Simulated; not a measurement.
**NaTiO2 under changes of volume**

One of the cells (10.613 Å³/atom); the others are scaled copies at fixed shape and fractional positions:

```
Ti Na O
1.0
     1.50659    0.86983    5.39905
    -1.50659    0.86983    5.39905
     0.00000   -1.73966    5.39905
Ti Na O
1 1 2
Cartesian
  0.0000 0.0000 8.0986
  0.0000 0.0000 0.0000
  0.0000 0.0000 3.8257
  0.0000 0.0000 12.3714
```

The cell comes from a database or a generator and needn't be the stable form of this composition.

```yaml
Program: an electronic-structure code
Functional: LDA
Potentials_or_basis: built-in PAW
Cutoff: "420 eV (not typed: the program's choice for these potentials)"
k_mesh: 10 × 10 × 10
Occupations: fermi-dirac, width 0.05 eV
Spin: no spin polarisation
```

```tsv
volume (Å³/atom)	energy over the lowest point (meV/atom)	pressure (GPa)	largest force (eV/Å)
9.976	0.00	0.6	0.407
10.188	1.88	-3.2	0.187
10.401	8.58	-6.7	0.016
10.613	19.49	-9.7	0.204
10.825	34.27	-12.4	0.378
11.038	?	?	?
11.250	73.63	-17.0	0.687
```

Question: What does the run at 11.038 Å³/atom give?

Answer: Energy over the lowest point 52.44 meV/atom; pressure -14.8 GPa; largest force 0.539 eV/Å.

Worked out: A Birch-Murnaghan fit of order 3 (a polynomial in V^(-2/3)) to the other rows has its minimum at 10.00 Å³/atom with B0 = V·E''(V) = 188 GPa and B' = 4.4 at fixed shape and positions, which overstates the stiffness. It gives 52.47 meV/atom at 11.038 Å³/atom, against the run's 52.44, and -dE/dV = -14.9 GPa, against -14.8.

Energies are extrapolated to zero smearing.

Caveats: an odd number of electrons without spin polarisation forces a metal; a magnetic or distorted state may lie lower; the PAW data sets come from PBE, with cores solved anew for the run's functional, which leaves a small shift of forces and pressure.

Run times: 7 timed runs behind this (LDA single point; inputs of 4 atoms) took 1.4 to 2.1 s of wall time each (median 1.8 s), on 2 threads of Intel Xeon 6975P-C (Granite Rapids). Launch command: `dft run input.yaml --threads 2 --pin off --max-ram 5632MiB --backend cpu --events-out ev --progress --plain --runs-dir out`. The hosts were shared, and the program was a development build.
